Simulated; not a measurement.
# AgBr: response to strain

Aim: deform AgBr (equal xx and yy strain of -2 %) and compute stress, forces and field gradients with LAPW, PAW and all-electron datasets made for the crystal.

Program: an electronic-structure code. Level of theory: DFT PBE, scalar-relativistic. These are calculated values, not measurements.

### 1 The starting structure

It takes space group Fm-3m (No. 225, cubic). Conventional cell: a = 5.772 Å, b = 5.772 Å, c = 5.772 Å, α = 90.00°, β = 90.00°, γ = 90.00°. Ag (site symmetry m-3m) is surrounded by 6 Br at 2.89 Å. Br (site symmetry m-3m) is surrounded by 6 Ag at 2.89 Å.

As a file:

```
CELL_PARAMETERS angstrom
0.00000 2.88605 2.88605
2.88605 0.00000 2.88605
2.88605 2.88605 0.00000
ATOMIC_POSITIONS crystal
Ag 0.50000 0.50000 0.50000
Br 0.00000 0.00000 0.00000
```

Atoms are numbered in the order of the input: Ag1, Br2.

### 2 The deformed structure

Space group Fm-3m before, I4/mmm after.

### 3 LAPW, all electrons

input.yaml

```yaml
crystal:
  lattice:
    - [0.0, 2.828329, 2.88605]
    - [2.828329, 0.0, 2.88605]
    - [2.828329, 2.828329, 0.0]
  atoms:
    - { symbol: Ag, position: [0.5, 0.5, 0.5] }
    - { symbol: Br, position: [0.0, 0.0, 0.0] }
kpoints:
  mp_grid: { grid: [7, 7, 7] }
  band_path:
    path:
      - [0.0, 0.0, 0.0]
      - [0.0, 0.5, 0.5]
      - [0.25, 0.75, 0.5]
      - [0.0, 0.5, 0.0]
      - [0.0, 0.0, 0.0]
      - [0.5, 0.5, 0.0]
      - [0.37005, 0.62995, 0.0]
      - [-0.37005, 0.37005, 0.0]
      - [0.0, 0.0, 0.0]
    npoints: 5
scf:
  occupations: { method: fermi_dirac, width: 0.03 }
hamiltonian:
  xc: pbe
  pseudopotentials: { kind: all_electron, lapw: { basis_error: 0.0005 } }
output:
  forces: true
  stress: true
  eigenvalues: true
```

The run is started by

```
dft run input.yaml --threads 1 --pin off --max-ram 3072MiB --backend cpu --events-out ev --progress --plain --runs-dir out
```

Output, shortened:

```text
LAPW: plane waves up to 7.955 Å⁻¹, error target 5.0e-4 eV per atom; small_component_spin mean_spin; Br in spheres of 1.340 Å, 25 of its electrons in bands, Dirac shells []; Ag in spheres of 1.488 Å, 19 of its electrons in bands, Dirac shells []
[...]
Pseudopotentials: kind: all_electron
Pseudopotential: Ag, LAPW, valence charge 19, Koelling and Harmon's equation, gaussian nucleus
Pseudopotential: Br, LAPW, valence charge 25, Koelling and Harmon's equation, gaussian nucleus
Functional definition: PBE
[...]
Crystal: 2 atoms, lattice volume = 46.174 Å³
Basis set: ecut = 241.10517841839595 eV, 395 PW (Γ), exchange–correlation at level 2
Bands: 27, of which v1, the nominal top of the filled ones, is band 22 counted from 1 (21 counted from 0)
Symmetry: 16 space group operations
Space group: I4/mmm (ITA 139), of the structure as read, at distance tolerance 3.6e-5 Å
k-points: 40 of 343
[...]
SCF iter   1: F=—  HF=-215582.161657 eV  |F-HF|=—  |Δ(HF+E_count)|=         —  Δρ=1.54e-2  dr2=2.26e-1  ethr=5.12e-4  ⟨swp⟩=2.6  Hψ=6943  notcnv=0
[...]
SCF iter   7: F=-215582.047215 eV  HF=-215582.047215 eV  |F-HF|=2.01e-8  |Δ(HF+E_count)|=   1.29e-6  Δρ=3.93e-6  dr2=7.53e-9  ethr=1.76e-9  ⟨swp⟩=3.0  Hψ=3309  notcnv=0
[...]
NSCF: frozen V_eff on 41 k-points
SCF converged after 7 iterations
Free energy (F): -215582.047215 eV
[...]
E sigma→0 (E₀):  -215582.047214 eV
Entropy (-TS):   -0.000000 eV (-0.000 meV/atom)
Fermi energy:    10.891324 eV
[...]
--- Forces (eV/Å), atoms counted from 1 ---
  atom   1  Ag    -0.00000000     0.00000000    -0.00000000
  atom   2  Br     0.00000000     0.00000000     0.00000000
[...]
--- Stress (GPa, compression-positive) ---
        3.958159       0.000000       0.000000
        0.000000       3.958159       0.000000
        0.000000       0.000000       3.054642
  P = ⅓ Tr σ = 3.6570 GPa (36.570 kbar)
--- Band table (eV; the first three rows and the last of 40) ---
  k-point 0: bands = ["-221.5013", "-156.9201", "-156.9201", "-156.9107", "-79.6673", "-50.2161", "-50.2152", "-50.2081", "-50.2081", "-50.2065", "-43.1973", "-43.1973", "-43.1939", "-4.7235", "7.5833", "7.6103", "7.6231", "7.6329", "7.6329", "8.4738", "8.4738", "8.5443", "11.1940", [...]
[...]
```

Wall time 13 s (1 thread of Intel Xeon Platinum 8375C at 2.90GHz (Ice Lake), shared host); peak memory 0.38 GiB.

In short: pressure 3.66 GPa; gap 0.61 eV, indirect from N to Γ.

### 4 Frozen-core PAW

input.yaml

```yaml
crystal:
  lattice:
    - [0.0, 2.828329, 2.88605]
    - [2.828329, 0.0, 2.88605]
    - [2.828329, 2.828329, 0.0]
  atoms:
    - { symbol: Ag, position: [0.5, 0.5, 0.5] }
    - { symbol: Br, position: [0.0, 0.0, 0.0] }
kpoints:
  mp_grid: { grid: [7, 7, 7] }
scf:
  occupations: { method: fermi_dirac, width: 0.03 }
hamiltonian:
  xc: pbe
  pseudopotentials: { kind: paw }
output:
  forces: true
  stress: true
  eigenvalues: true
  efg: { contact_densities: true }
  write_density: true
  write_potential: true
  elf: true
  volumetric_format: npy
```

The run is started by

```
dft run input.yaml --threads 1 --pin off --max-ram 3072MiB --backend cpu --events-out ev --progress --plain --runs-dir out
```

Output:

```text
Ag: output.efg is read without spin–orbit coupling, which moves field gradients at and beside such atoms by some per cent and up to a factor of two; PAW files take it under magnetization.noncollinear and magnetization.spin_orbit
Engine: dft
Pseudopotentials: kind: paw
Pseudopotential: Ag, paw, valence charge 19, recommended cutoff 420 eV (normal)
Pseudopotential: Br, paw, valence charge 7, recommended cutoff 420 eV (normal)
[... 1 set-up line as earlier in the session ...]
  parameter kappa = 0.804
  parameter beta = 0.06672455060314922
  exchange = pbe_x(kappa = kappa, mu = beta*pi^2/3)
  correlation = pbe_c(beta = beta)
Crystal: 2 atoms, lattice volume = 46.174 Å³
Basis set: ecut = 420 eV, 909 PW (Γ), exchange–correlation on 60×60×54 points (8 copies of the dense FFT grid, shifted against one another)
Bands: 17, of which v1, the nominal top of the filled ones, is band 13 counted from 1 (12 counted from 0)
[... 2 set-up lines as earlier in the session ...]
k-points: 40 of 343
Non-local potential: Ag, projectors of the file, l = 0: 3, l = 1: 2, l = 2: 2, l = 3: 1
Non-local potential: Br, projectors of the file, l = 0: 2, l = 1: 2, l = 2: 2
PAW form: soft (Blöchl's): semilocal exchange-correlation on the pseudo side does not see the compensation charge
PAW one-centre angular grid: Ag, 590 points (default); XC on 64 Gauss nodes
PAW one-centre angular grid: Br, 110 points (default); XC on 64 Gauss nodes
Initial density: superposition of atomic densities (neutral atoms: chi_scale 0, normalization atom), corrected by the library's trained network
Initial wavefunctions: pseudopotential atomic-orbital guess
Functional: x = pbe(κ = 0.804, μ = 0.2195149727645171), c = pbe(β = 0.06672455060314922)
SCF iter   1: F=—  HF=-10374.324570 eV  |F-HF|=—  |Δ(HF+E_count)|=         —  Δρ=4.33e-4  dr2=5.15e-5  ethr=1.77e-3  ⟨swp⟩=5.1  Hψ=3369  notcnv=0
preconditioner: auto → none  [insulator: Δε(μ)=0.683 eV  Ē_g=10.721 eV  σ=0.030 eV  W_gap=1.00  n_scr=14 (ndim 8)  ℏωp=23.2 eV  f_vac=0.018  D(μ)=0.00/eV (n_scr^D=0)  ε∞_Penn≈5.7]
SCF iter   2: F=—  HF=-10374.326277 eV  |F-HF|=—  |Δ(HF+E_count)|=   1.71e-3  Δρ=2.52e-4  dr2=1.42e-5  ethr=1.98e-7  ⟨swp⟩=3.8  Hψ=2088  notcnv=0
SCF iter   3: F=—  HF=-10374.326304 eV  |F-HF|=—  |Δ(HF+E_count)|=   2.74e-5  Δρ=1.66e-4  dr2=1.07e-5  ethr=5.44e-8  ⟨swp⟩=2.0  Hψ=1200  notcnv=0
SCF iter   4: F=—  HF=-10374.326303 eV  |F-HF|=—  |Δ(HF+E_count)|=   1.42e-6  Δρ=4.35e-5  dr2=3.07e-7  ethr=4.11e-8  ⟨swp⟩=2.3  Hψ=1019  notcnv=0
iter 5 did not close the SCF: its close was put off for the readings that it lacked (scf_convergence_deferred on its scf_iter line)
SCF iter   5: F=-10374.326304 eV  HF=-10374.326304 eV  |F-HF|=1.16e-8  |Δ(HF+E_count)|=   1.42e-6  Δρ=1.56e-5  dr2=9.19e-8  ethr=1.18e-9  ⟨swp⟩=2.0  Hψ=1184  notcnv=0
SCF iter   6: F=-10374.326304 eV  HF=-10374.326304 eV  |F-HF|=1.84e-9  |Δ(HF+E_count)|=   2.49e-8  Δρ=2.90e-6  dr2=2.98e-9  ethr=3.53e-10  ⟨swp⟩=6.1  Hψ=4295  notcnv=0
SCF 1 converged in 6 iterations: F = -10374.326304 eV  dr2 = 2.98e-9
SCF converged after 6 iterations
Free energy (F): -10374.326304 eV
Harris-Foulkes:  -10374.326304 eV  (|F-HF|=1.84e-9)
Internal energy: -10374.326304 eV  (E = F + TS)
E sigma→0 (E₀):  -10374.326304 eV
Entropy (-TS):   -0.000000 eV (-0.000 meV/atom)
Fermi energy:    8.985624 eV
--- Per-component energies (eV) ---
  E_band       = -353.653475
  E_kinetic    = 662.200700
  E_local      = -3290.451718  (includes V_loc(G=0)·N_el)
  E_nonlocal   = 153.883099
  E_hartree    = 1442.647278
  E_xc         = -447.833097
  E_vxc        = -336.461620  (∫ρ·V_xc dr)
  E_paw        = -6152.020067  (= ΣΔE_a)
  E_vpaw       = -428.122372  (= ΣTr[D̂ρ^β])
  E_aug_tail   = 0.000323  (compensation charges beyond the density's cutoff)
  E_ewald      = -2742.752822
  E_smearing   = -0.000000  (= −TS)
  E_closure    = -0.000000  (closes the sum)
  Σ components = -10374.326304   (vs F -10374.326304, Δ=0.00e0)
--- Forces (eV/Å), atoms counted from 1 ---
  atom   1  Ag     0.00000000     0.00000000    -0.00000000
  atom   2  Br    -0.00000000     0.00000000     0.00000000
  max |Σ_I F_I| component: 8.84e-29 eV/Å
--- Stress (GPa, compression-positive) ---
        3.959098       0.000000       0.000000
        0.000000       3.959098       0.000000
        0.000000       0.000000       3.056801
  P = ⅓ Tr σ = 3.6583 GPa (36.583 kbar)
--- PAW observables at the nuclei: V_zz in 10²¹ V/m², potentials from the cell's mean, atoms counted from 1 ---
  atom   1  Ag V_zz =    +0.992863   η = 0.0000   by run symmetry: allowed
            electrostatic potential = -7476.647933 V   contact ρ = 948354.528375 e/Å³
  atom   2  Br V_zz =    -2.037114   η = 0.0000   by run symmetry: allowed
            electrostatic potential = -4910.378700 V   contact ρ = 293247.382695 e/Å³
--- Band table (eV; the first three rows and the last of 40) ---
  k-point 0: bands = ["-81.5678", "-45.1001", "-45.1001", "-45.0964", "-6.6280", "5.6775", "5.7041", "5.7170", "5.7271", "5.7271", "6.5687", "6.5687", "6.6391", "9.2878", "18.4923", "18.5558", "18.5558"]
  k-point 1: bands = ["-81.5678", "-45.1003", "-45.1001", "-45.0966", "-6.5438", "5.1894", "5.1900", "5.2461", "5.7591", "5.7811", "6.2185", "7.1865", "7.1888", "10.3524", "16.9338", "17.9139", "18.1177"]
  k-point 2: bands = ["-81.5678", "-45.1010", "-45.1002", "-45.0969", "-6.3434", "4.0103", "4.6056", "4.6661", "5.9018", "5.9105", "6.2486", "7.9651", "8.0340", "11.8291", "15.5052", "16.3768", "16.5970"]
  k-point 39: bands = ["-81.5678", "-45.1009", "-45.1007", "-45.0981", "-6.1180", "4.2145", "4.8276", "5.0367", "5.7481", "6.1323", "6.2145", "6.4460", "6.6800", "10.7554", "15.7095", "17.3009", "19.0251"]
```

Wall time 3.5 s (1 thread of Intel Xeon Platinum 8375C at 2.90GHz (Ice Lake), shared host); peak memory 0.41 GiB.

This run gives: pressure 3.66 GPa; gap on the k mesh 0.69 eV (an odd mesh misses the zone boundary); Vzz Ag1 0.99 (η = 0.00), Br2 -2.04 (η = 0.00) (10²¹ V/m²).

The fields are shown in the conventional cell of this run's space group, carried over from its grid by interpolation.

Density in a lattice plane of the grid's cell (edges 4.00 and 5.77 Å, at 0.000 of the third edge), which holds Ag and Br.

Values in e/Å³, 12 rows by 8 columns:
```
 0.97  1.07  0.41  0.10  0.05  0.10  0.41  1.07
 0.69  0.46  0.16  0.05  0.03  0.05  0.16  0.46
 0.23  0.17  0.07  0.03  0.02  0.03  0.07  0.17
 0.76  0.41  0.11  0.04  0.03  0.04  0.11  0.41
 9.48  3.87  0.35  0.08  0.05  0.08  0.35  3.87
20.42  8.89  0.60  0.10  0.06  0.10  0.60  8.89
 9.48  3.87  0.35  0.08  0.05  0.08  0.35  3.87
 0.76  0.41  0.11  0.04  0.03  0.04  0.11  0.41
 0.23  0.17  0.07  0.03  0.02  0.03  0.07  0.17
 0.69  0.46  0.16  0.05  0.03  0.05  0.16  0.46
 0.97  1.07  0.41  0.10  0.05  0.10  0.41  1.07
 0.07  0.98  0.59  0.13  0.06  0.13  0.59  0.98
```
Columns run along the first of these edges and rows up along the second, over one cell in 8 and 12 even steps from the bottom left corner. Atoms in the plane (fractional): Ag at (0.00, 0.50), Br at (0.00, 0.00).

ELF in the same plane.

Values, 12 rows by 8 columns:
```
0.37 0.76 0.79 0.26 0.04 0.26 0.79 0.76
0.86 0.80 0.54 0.11 0.02 0.11 0.54 0.80
0.22 0.19 0.10 0.03 0.01 0.03 0.10 0.19
0.29 0.21 0.11 0.04 0.02 0.04 0.11 0.21
0.63 0.50 0.21 0.07 0.04 0.07 0.21 0.50
0.87 0.62 0.27 0.08 0.05 0.08 0.27 0.62
0.63 0.50 0.21 0.07 0.04 0.07 0.21 0.50
0.29 0.21 0.11 0.04 0.02 0.04 0.11 0.21
0.22 0.19 0.10 0.03 0.01 0.03 0.10 0.19
0.86 0.80 0.54 0.11 0.02 0.11 0.54 0.80
0.37 0.76 0.79 0.26 0.04 0.26 0.79 0.76
0.02 0.39 0.84 0.32 0.05 0.32 0.84 0.39
```
Columns run along the first of these edges and rows up along the second, over one cell in 8 and 12 even steps from the bottom left corner. Atoms in the plane (fractional): Ag at (0.00, 0.50), Br at (0.00, 0.00).

Both are smooth fields of the valence electrons: close to the nuclei they are not physical.

Outside the cores ELF peaks at 0.88 in the shell around Br, 0.9 Å from Br.

### 5 All-electron PAW on datasets made for the crystal

Changes to input.yaml since step 4:

```diff
@@ -14,3 +14,3 @@
   xc: pbe
-  pseudopotentials: { kind: paw }
+  pseudopotentials: { kind: all_electron, datasets: crystal }
 output:
@@ -20,5 +20 @@
   efg: { contact_densities: true }
-  write_density: true
-  write_potential: true
-  elf: true
-  volumetric_format: npy
```

The run is started by

```
dft run input.yaml --threads 1 --pin off --max-ram 3072MiB --backend cpu --events-out ev --progress --plain --runs-dir out
```

Output, shortened:

```text
[...]
Ag: output.efg is read without spin–orbit coupling, which moves field gradients at and beside such atoms by some per cent and up to a factor of two; PAW files take it under magnetization.noncollinear and magnetization.spin_orbit
[...]
[... 1 set-up line as earlier in the session ...]
Pseudopotential: Ag, paw, valence charge 19, recommended cutoff 260 eV (normal), Koelling and Harmon's equation, gaussian nucleus
Pseudopotential: Br, paw, valence charge 7, recommended cutoff 260 eV (normal), Koelling and Harmon's equation, gaussian nucleus
[... 1 set-up line as earlier in the session ...]
[...]
Crystal: 2 atoms, lattice volume = 46.174 Å³
Basis set: ecut = 260 eV, 427 PW (Γ), exchange–correlation on 48×48×48 points (8 copies of the dense FFT grid, shifted against one another)
Bands: 13, of which v1, the nominal top of the filled ones, is band 9 counted from 1 (8 counted from 0)
[... 1 set-up line as earlier in the session ...]
[...]
  atom   1  Ag     0.00000000    -0.00000000    -0.00000000
  atom   2  Br    -0.00000000    -0.00000000     0.00000000
[...]
--- Stress (GPa, compression-positive) ---
        3.958701       0.000000       0.000000
        0.000000       3.958701       0.000000
        0.000000       0.000000       3.054913
  P = ⅓ Tr σ = 3.6574 GPa (36.574 kbar)
  It holds what live shells' own plane waves past their cutoff add
--- PAW observables at the nuclei: V_zz in 10²¹ V/m², potentials from the cell's mean, atoms counted from 1 ---
  atom   1  Ag V_zz =    +0.988331   η = 0.0000   by run symmetry: allowed
            electrostatic potential = -7476.582149 V   contact ρ = 948357.076373 e/Å³
  atom   2  Br V_zz =    -2.022797   η = 0.0000   by run symmetry: allowed
            electrostatic potential = -4910.257945 V   contact ρ = 293321.568658 e/Å³
--- Band table (eV; the first three rows and the last of 40) ---
  k-point 0: bands = ["-4.7235", "7.5833", "7.6102", "7.6230", "7.6329", "7.6329", "8.4738", "8.4738", "8.5442", "11.1940", "20.3994"]
[...]
```

Wall time 6.8 s (1 thread of Intel Xeon Platinum 8375C at 2.90GHz (Ice Lake), shared host); peak memory 0.51 GiB.

This run gives: pressure 3.66 GPa; gap on the k mesh 0.69 eV (an odd mesh misses the zone boundary); Vzz Ag1 0.99 (η = 0.00), Br2 -2.02 (η = 0.00) (10²¹ V/m²).

### 6 Side by side

Stress (GPa, compression positive):

```
          method    xx    yy    zz    yz    xz    xy
            LAPW  3.96  3.96  3.05  0.00  0.00  0.00
             PAW  3.96  3.96  3.06  0.00  0.00  0.00
crystal datasets  3.96  3.96  3.05  0.00  0.00  0.00
```

| method | pressure (GPa) | gap on the k mesh (eV) | Vzz Ag1 (10²¹ V/m²) | Vzz Br2 (10²¹ V/m²) | SCF cycles, all passes |
| --- | --- | --- | --- | --- | --- |
| LAPW | 3.66 | 0.69 | – | – | 7 |
| PAW | 3.66 | 0.69 | 0.99 | -2.04 | 6 |
| crystal datasets | 3.66 | 0.69 | 0.99 | -2.02 | 9 |

### 7 Results

| quantity | value |
| --- | --- |
| pressure | LAPW 3.66, PAW 3.66, crystal datasets 3.66 GPa |
| largest shear or deviatoric stress (LAPW) | 0.60 GPa |

What this shows: The largest part of the stress beyond the pressure is 0.60 GPa in size, in the zz component; the atoms are carried along and not relaxed. No run of the undeformed cell stands beside it, so the pressure holds what the given cell had before the change. PAW: stress within 0.01 GPa of LAPW. Crystal datasets: stress within 0.01 GPa of LAPW.
